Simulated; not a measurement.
# WSe₂: a line through an energy map, part 2 of 2

Aim: follow the energy of WSe2 (P-6m2, No. 187; 6 atoms in the cell) along one coordinate, slide along a2, with the other held at slide along a1 = 0.000.

DFT LDA+D3(BJ), scalar-relativistic, plane waves, PAW.

### 9 The run at (0/12, 6/12) of the map's two axes

The input, input.yaml:

```yaml
crystal:
  lattice:
    - [-3.2070427331, 0.0, 0.0]
    - [-1.6035213665, -2.7773804779, 0.0]
    - [-0.8017606833, -1.388690239, 13.4928484138]
  atoms:
    - { symbol: W, position: [0.0, -0.375, 0.75] }
    - { symbol: W, position: [0.0, -0.125, 0.25] }
    - { symbol: Se, position: [0.3333333333, -0.1036713463, 0.8740093592] }
    - { symbol: Se, position: [0.3333333333, 0.1463286537, 0.3740093592] }
    - { symbol: Se, position: [0.3333333333, 0.2703380129, 0.1259906408] }
    - { symbol: Se, position: [0.3333333333, 0.0203380129, 0.6259906408] }
basis:
  ecutwfc: 420
kpoints:
  mp_grid: { grid: [10, 10, 2] }
hamiltonian:
  xc: lda
  pseudopotentials: { kind: paw, paw: { folder: soft_1 } }
  dispersion: d3bj
scf:
  occupations: { method: gaussian, width: 0.05 }
output:
  forces: true
  stress: true
  eigenvalues: true
  write_density: true
  write_potential: true
  elf: true
  volumetric_format: npy
```

On the command line:

```sh
$ dft run input.yaml --threads 2 --pin off --max-ram 4096MiB --backend cpu --events-out ev --progress --plain --runs-dir out
```

Log:

```text
[... 38 lines left out ...]
SCF 1 converged in 10 iterations: F = -41800.723277 eV  dr2 = 2.69e-8
SCF converged after 10 iterations
Free energy (F): -41800.723277 eV
Harris-Foulkes:  -41800.723277 eV  (|F-HF|=2.22e-8)
Internal energy: -41800.723277 eV  (E = F + TS)
E sigma→0 (E₀):  -41800.723277 eV
Fermi energy:    12.801115 eV
--- Per-component energies (eV) ---
  E_band       = -1737.926378
  E_kinetic    = 1300.852972
  E_local      = -12869.298222  (includes V_loc(G=0)·N_el)
  E_nonlocal   = -1439.992621
  E_hartree    = 6607.004371
  E_xc         = -876.023716
  E_vxc        = -832.101897  (∫ρ·V_xc dr)
  E_paw        = -24832.159755  (= ΣΔE_a)
  E_vpaw       = -1111.390330  (= ΣTr[D̂ρ^β])
  E_aug_tail   = -0.001157  (compensation charges beyond the density's cutoff)
  E_ewald      = -9697.720094
  E_disp       = -2.820993  (pairwise vdW)
  E_core_change = 9.435938  (= ΣΔE_core)
  E_smearing   = -0.000000  (= −TS)
  E_closure    = 0.000000  (closes the sum)
  Σ components = -41800.723277   (vs F -41800.723277, Δ=0.00e0)
--- Forces (eV/Å), atoms counted from 1 ---
  atom   1  W      0.00099669    -0.00063950     0.04607725
  atom   2  W      0.00105216    -0.00054341    -0.04607725
  atom   3  Se    -0.00323561     0.00222024     0.20297027
  atom   4  Se     0.00247042    -0.00117664    -0.00385271
  atom   5  Se    -0.00354059     0.00169200    -0.20297027
  atom   6  Se     0.00225421    -0.00155113     0.00385271
  max |Σ_I F_I| component: 2.73e-6 eV/Å
--- Stress (GPa, compression-positive) ---
       -0.058917       0.084531       0.000154
        0.084531       0.038691       0.000266
        0.000154       0.000266      -1.402447
  P = ⅓ Tr σ = -0.4742 GPa (-4.742 kbar)
--- Band table (eV; the first three rows and the last of 62) ---
  k-point 0: bands = ["-61.6926", "-61.6926", "-35.5474", "-35.5474", "-35.5474", "-35.5474", "-35.5359", "-35.5359", "-35.5359", "-35.5359", "-35.5184", "-35.5182", "-35.5181", "-35.5180", "-35.5093", "-35.5092", "-35.5090", "-35.5090", "-35.5067", "-35.5064", "-35.4987", "-35.4975", "-26.0143", "-26.0143", "-25.7874", "-25.7874", "-25.7870", "-25.7870", "-3.1415", "-2.9791", "-1.8771", "-1.5942", "5.1395", "5.9873", "8.6818", "9.8062", "9.8124", "9.8127", "9.8186", "10.8817", "11.0199", "11.0265", "11.0382", "11.0386", "11.0512", "12.2162", "15.3088", "15.3279", "15.3338", "15.4131", "15.4852", "15.5765", "15.5798", "15.6157", "17.1766", "17.9086"]
  k-point 1: bands = ["-61.6926", "-61.6926", "-35.5474", "-35.5474", "-35.5474", "-35.5474", "-35.5359", "-35.5359", "-35.5359", "-35.5359", "-35.5184", "-35.5182", "-35.5181", "-35.5180", "-35.5093", "-35.5092", "-35.5090", "-35.5090", "-35.5066", "-35.5064", "-35.4987", "-35.4975", "-26.0143", "-26.0143", "-25.7874", "-25.7874", "-25.7870", "-25.7870", "-3.0733", "-3.0623", "-1.7369", "-1.7221", "5.4823", "5.5296", "9.4953", "9.5800", "9.8034", "9.8092", "9.8156", "9.8220", "11.0198", "11.0325", "11.0451", "11.0569", "11.8874", "11.9516", "15.2890", "15.3206", "15.3777", "15.4403", "15.4444", "15.5310", "15.5934", "15.6448", "17.5425", "17.5594"]
  k-point 2: bands = ["-61.6912", "-61.6912", "-35.5474", "-35.5474", "-35.5469", "-35.5468", "-35.5359", "-35.5359", "-35.5354", "-35.5353", "-35.5186", "-35.5184", "-35.5182", "-35.5181", "-35.5095", "-35.5093", "-35.5093", "-35.5090", "-35.5064", "-35.5061", "-35.4984", "-35.4972", "-26.0080", "-26.0080", "-25.8178", "-25.8178", "-25.7941", "-25.7941", "-2.9736", "-2.8128", "-1.7860", "-1.5153", "5.3534", "6.1946", "8.5588", "9.3427", "9.3489", "9.9727", "9.9842", "10.0654", "10.7541", "10.7750", "10.8675", "11.0692", "11.4765", "12.0661", "14.6978", "14.9809", "15.0596", "15.1821", "15.2733", "15.3775", "15.6013", "15.6830", "18.0077", "18.7015"]
  k-point 61: bands = ["-61.6776", "-61.6776", "-35.5478", "-35.5477", "-35.5414", "-35.5414", "-35.5362", "-35.5362", "-35.5300", "-35.5299", "-35.5205", "-35.5204", "-35.5192", "-35.5190", "-35.5117", "-35.5114", "-35.5100", "-35.5097", "-35.5036", "-35.5034", "-35.4955", "-35.4944", "-26.0988", "-26.0988", "-25.9476", "-25.9476", "-25.8602", "-25.8602", "-0.8241", "-0.7972", "-0.5976", "-0.5843", "5.4273", "5.4357", "6.6335", "6.6499", "7.6736", "7.7308", "9.0704", "9.1259", "9.6651", "9.7861", "11.1360", "11.2348", "11.3307", "11.4876", "14.8691", "14.8923", "14.9431", "14.9692", "15.8322", "15.8408", "16.6018", "16.8728", "16.9225", "16.9991"]
```

Run time: 51 s. Hardware: 2 threads of Arm Neoverse N1, shared host; peak memory 0.56 GiB.

The maps below are laid out on this run's own conventional cell (a, b, c = 3.207, 26.986, 5.555 Å).

Density in a lattice plane of the grid's cell (edges 26.99 and 5.55 Å, at 0.000 of the third edge), which holds W and Se.

Ten even steps from ' ' (0.01 e/Å³) to '@' (5.17 e/Å³):
```
      ..          ..      ++%%  %%++  ++%%  %%++
                            ......      ......  
                              @@          @@    
  ++%%  %%++  ++%%  %%++      ..          ..    
    ......      ......                          
      @@          @@                            
```
Columns run along the first of these edges and rows up along the second, over one cell in 24 and 6 even steps from the bottom left corner. Atoms in the plane (fractional): W at (0.37, 1.00), W at (0.87, 0.50), W at (0.12, 1.00), W at (0.62, 0.50), Se at (0.44, 0.33), Se at (0.94, 0.83), Se at (0.19, 0.33), Se at (0.69, 0.83), Se at (0.06, 0.33), Se at (0.56, 0.83), Se at (0.31, 0.33), Se at (0.81, 0.83).

ELF in the same plane.

Ten even steps from ' ' (0.00) to '@' (0.76):
```
::..::++::..  ..::++::..::@@**::**@@..@@**::**@@
    ..**..      ..**..    @@@@==@@@@  @@@@==@@@@
  @@%%==%%@@  @@%%==%%@@    ::  ::      ::  ::  
::@@**::**@@..@@**::**@@::..::++::..  ..::++::..
  @@@@==@@@@  @@@@==@@@@    ..**..      ..**..  
    ::  ::      ::  ::    @@%%==%%@@  @@%%==%%@@
```
Columns run along the first of these edges and rows up along the second, over one cell in 24 and 6 even steps from the bottom left corner. Atoms in the plane (fractional): W at (0.37, 1.00), W at (0.87, 0.50), W at (0.12, 1.00), W at (0.62, 0.50), Se at (0.44, 0.33), Se at (0.94, 0.83), Se at (0.19, 0.33), Se at (0.69, 0.83), Se at (0.06, 0.33), Se at (0.56, 0.83), Se at (0.31, 0.33), Se at (0.81, 0.83).

Both are smooth fields of the valence electrons: close to the nuclei they are not physical.

The highest ELF values outside the cores: 0.89 beside Se, off the lines to its neighbours, 0.9 Å from Se; 0.79 on the Se–W line, 0.9 Å from Se; 0.50 between the atoms, 1.8 Å from W.

That is −144 mJ/m² from the zero.

### 10 What came out

The summary covers parts 1 to 2.

```
slide along a2  step  energy (mJ/m²)  slope (mJ/m² per unit fraction)  pressure (GPa)  band gap on the k-mesh (eV)  largest force on an atom (eV/Å)
         0.000     –               0                                0            0.00                        1.101                             0.00
         0.083     3             −10                             −239           −0.03                        1.105                             0.04
         0.167     4             −38                             −404           −0.12                        1.117                             0.08
         0.250     6             −74                             −452           −0.24                        1.133                             0.12
         0.333     7            −110                             −379           −0.36                        1.150                             0.16
         0.417     8            −135                             −214           −0.44                        1.164                             0.19
         0.500     9            −144                               −1           −0.47                        1.173                             0.20
         0.583     –            −135                              214           −0.44                        1.164                             0.19
         0.667     –            −110                              379           −0.36                        1.150                             0.16
         0.750     –             −74                              452           −0.24                        1.133                             0.12
         0.833     –             −38                              404           −0.12                        1.117                             0.08
         0.917     –             −10                              239           −0.03                        1.105                             0.04
```

Energies count from the perfect crystal. Rows without a step come from runs not printed here or follow by symmetry. Slopes come from the forces (and the stress, where the cell changes), not from differences of energies.

| run | outcome |
| --- | --- |
| step 5, run with mixing.algorithm msr1, mixing.beta 0.1, accuracy low, ecutwfc left out (against step 4) | 0.0 meV/atom |

In words: Of the points computed the energy is lowest at 0.500, −144 mJ/m² from the zero. Energies and slopes round the minimum, fitted together, put the minimum at 0.5004, with a curvature of about 2700 mJ/m² per (unit fraction)². The highest point computed, at 0.000, lies 144 mJ/m² above the lowest. This is one cut through a surface in two coordinates; the map's lowest point lies off it. With the other coordinates free, the energies away from the reference would be the same or lower. Spin-orbit coupling is left out, which matters for the bands of W.

These are semilocal Kohn-Sham gaps, which aren't the measured quantity. Such gaps usually fall short of the measured ones.
